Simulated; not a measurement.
# VCo (Pm-3m): relaxations under a series of pressures in Python

A script is to give relaxations under a series of pressures; the system is VCo (Pm-3m).

Computed with an electronic-structure code, driven from Python. Level of theory: DFT r2SCAN+D3(BJ) with three-body term, plane waves, PAW.

## 1. The structure

Symmetry: Pm-3m, No. 221, cubic system. The conventional cell has a = 2.890 Å, b = 2.890 Å, c = 2.890 Å, α = 90.00°, β = 90.00°, γ = 90.00°. V (site symmetry m-3m) has 8 Co at 2.50 Å as nearest neighbours. Co (site symmetry m-3m) has 8 V at 2.50 Å as nearest neighbours.

No structure file is read: the coordinates are typed or built in the script.

## 2. The script

Contents of vco.py:

```python
'''Volume and enthalpy of VCo against pressure.'''

import logging
import sys

import dft as az
import numpy as np
import pandas as pd

logging.basicConfig(stream=sys.stdout, format='%(levelname)s %(message)s')
logger = logging.getLogger('run')
logger.setLevel(logging.INFO)

def edges_and_angles(cell):
    cell = np.asarray(cell)
    a, b, c = np.linalg.norm(cell, axis=1)
    cosines = cell[1] @ cell[2] / (b * c), cell[0] @ cell[2] / (a * c), cell[0] @ cell[1] / (a * b)
    return (a, b, c, *np.degrees(np.arccos(cosines)))


def main() -> None:
    crystal = (
        az.Lattice.cubic(2.890428)
        .space_group(221)
        .atom('V', [0.0, 0.0, 0.0])
        .atom('Co', [0.5, 0.5, 0.5])
        .moments(V=1.0, Co=1.8)
    )

    calc = (
        crystal.calculation()
        .functional('r2SCAN', dispersion='d3bjatm')
        .kpoints(11)  # sampling of the Brillouin zone
        .occupations('Fermi-Dirac', width=50 * az.meV)  # smearing steadies the SCF of a metal
        .spin('collinear')  # two spin channels
    )

    # H = F + PV, with 1 GPa A^3 = 1/160.21766 eV
    rows = []
    for pressure in [-2, 0, 2, 5, 10]:
        outcome = calc.relax(cell=True, pressure=pressure, force_tolerance=0.01).run(threads=1, backend='cpu')
        cell = outcome.lattice.cell_ang
        n_atoms = len(outcome.lattice.sites)
        volume = abs(np.linalg.det(cell)) / n_atoms
        enthalpy = outcome.report['free_energy_ev'] / n_atoms + pressure * volume / 160.21766
        rows.append((pressure, volume, enthalpy, *edges_and_angles(cell)))
        logger.info(f'{pressure} GPa done: {volume:.4f} A^3/atom')

    table = pd.DataFrame(rows, columns=['P_GPa', 'V_A3_atom', 'H_eV_atom', 'a', 'b', 'c', 'alpha', 'beta', 'gamma'])
    print(table.round(4).to_string(index=False))
    p, v = np.array([row[0] for row in rows], float), np.array([row[1] for row in rows])
    print('mean bulk modulus between rows (GPa):', np.round(-np.diff(p) / np.diff(np.log(v)), 1))


if __name__ == '__main__':
    main()
```

## 3. The input behind the calls

The package turns the script's settings into the engine's input (first run):

```yaml
crystal:
  lattice:
    bravais: cubic
    a: 2.890428
  space_group: 221
  atoms:
    - { symbol: V, position: [0.0, 0.0, 0.0] }
    - { symbol: Co, position: [0.5, 0.5, 0.5] }
kpoints:
  mp_grid:
    grid: [11, 11, 11]
hamiltonian:
  xc: r2scan
  dispersion: d3bjatm
magnetization:
  spin_polarized: true
  per_species:
    Co: 1.8
    V: 1.0
scf:
  occupations:
    method: fermi_dirac
    width: 0.05
relax:
  f_tol: 0.01
  cell:
    p_target: -2.0
```

## 4. Launch

Launch:

```console
python vco.py
```

Log:

```text
DeckWarning: basis.ecutwfc = 500 eV, auto-derived from the records' recommended cutoffs: set by V (their level for a meta-GGA)
INFO -2 GPa done: 12.0493 A^3/atom
INFO 0 GPa done: 11.9362 A^3/atom
INFO 2 GPa done: 11.8283 A^3/atom
INFO 5 GPa done: 11.6788 A^3/atom
INFO 10 GPa done: 11.4483 A^3/atom
 P_GPa  V_A3_atom  H_eV_atom      a      b      c  alpha  beta  gamma
    -2    12.0493 -4024.8183 2.8884 2.8884 2.8884   90.0  90.0   90.0
     0    11.9362 -4024.6686 2.8794 2.8794 2.8794   90.0  90.0   90.0
     2    11.8283 -4024.5203 2.8707 2.8707 2.8707   90.0  90.0   90.0
     5    11.6788 -4024.3002 2.8585 2.8585 2.8585   90.0  90.0   90.0
    10    11.4483 -4023.9395 2.8396 2.8396 2.8396   90.0  90.0   90.0
mean bulk modulus between rows (GPa): [212.1 220.2 235.9 250.8]
```

(Warnings from the package without file and line.)

Run time: 4.5 min. Hardware: 1 thread of Arm Neoverse V2, shared host; peak memory 0.57 GiB.

## 5. The engine's runs

The 5 runs, in the order started:

```csv
run,pressure asked (GPa),energy from run 2 (meV/atom),final volume (Å³/atom),pressure (GPa),moment (μB/cell),SCF cycles in all,CPU time (s)
1,-2,0.72,12.05,-2.00,1.96,47,45
2,0,0.00,11.94,0.00,1.95,55,50
3,2,0.67,11.83,2.02,1.95,57,52
4,5,3.92,11.68,4.98,1.95,66,61
5,10,14.62,11.45,9.97,1.95,63,59
```

Energies are free energies F = E - TS of the smeared occupations. 

## 6. The relaxation of run 1, step by step

Relaxation path:

```csv
step,E - E(step 1) (eV/cell),largest force component (eV/Å),pressure (GPa),volume (Å³)
1,0.0000,0.0000,-2.43,24.15
2,-0.0006,0.0000,-2.09,24.11
3,-0.0007,0.0000,-2.00,24.10
4,-0.0007,0.0000,-2.00,24.10
```

Step 1 is the start. Step 4 repeats the geometry before it on a plane-wave basis chosen anew for that cell, so its energy need not be comparable with the rows above.

«Before» is this run's own start.

|  | before | after | change |
| --- | --- | --- | --- |
| a (Å) | 2.890 | 2.888 | -0.1 % |
| b (Å) | 2.890 | 2.888 | -0.1 % |
| c (Å) | 2.890 | 2.888 | -0.1 % |
| volume (Å³/atom) | 12.07 | 12.05 | -0.2 % |
| shortest distance (Å) | 2.503 | 2.501 | -0.1 % |
| space group (0.01 Å) | Pm-3m | Pm-3m | same |

The run keeps the 48 symmetry operations of the start, so it could not have lowered the symmetry.

Under a set pressure the enthalpy E + pV is minimised, so E itself may rise.

## 7. The relaxation of run 5, step by step

Relaxation path:

```csv
step,energy from step 1 (eV/cell),largest force component (eV/Å),pressure (GPa),volume (Å³)
1,0.0000,0.0000,-2.43,24.15
2,0.0195,0.0000,8.64,23.02
3,0.0271,0.0000,10.13,22.89
4,0.0264,0.0000,10.00,22.90
5,0.0271,0.0000,9.97,22.90
```

Step 1 is the start. Step 5 repeats the geometry before it on a plane-wave basis chosen anew for that cell, so its energy need not be comparable with the rows above.

«Before» is this run's own start.

|  | before | after | change |
| --- | --- | --- | --- |
| a (Å) | 2.890 | 2.840 | -1.8 % |
| b (Å) | 2.890 | 2.840 | -1.8 % |
| c (Å) | 2.890 | 2.840 | -1.8 % |
| volume (Å³/atom) | 12.07 | 11.45 | -5.2 % |
| shortest distance (Å) | 2.503 | 2.459 | -1.8 % |
| space group (0.01 Å) | Pm-3m | Pm-3m | same |

Forces and stress were held to the start's 48 operations: a distortion of lower symmetry was not tested.

Under a set pressure the enthalpy E + pV is minimised, so E itself may rise.

## 8. What came out

| quantity | value |
| --- | --- |
| bulk modulus between neighbouring pressures | 212.1 to 250.8 GPa |
| runs compared | 5 |
| range of energy | 14.62 meV/atom |

In words: The crystal stiffens as it is compressed. The volume falls from 12.05 Å³ an atom at -2 GPa to 11.45 at 10 GPa, by 5.0 %. Between -2 and 0 GPa, -V dP/dV is about 212 GPa, a mean over that step. In run 1, over 2 moves the cell shrank by 0.2 % in volume under the -2 GPa asked, and the space group stayed Pm-3m. In run 5, over 3 moves the cell shrank by 5.2 % in volume under the 10 GPa asked, and the space group stayed Pm-3m. Notes:
- At a fixed pressure a relaxation lowers the enthalpy F + PV, while F alone can rise.
- r2SCAN tends to overestimate the moments of itinerant magnets.
- This cell is a computed structure, which may not be the phase found in nature.
- Symmetry holds the cell in this phase, so another phase that may be stable under pressure is not reached.
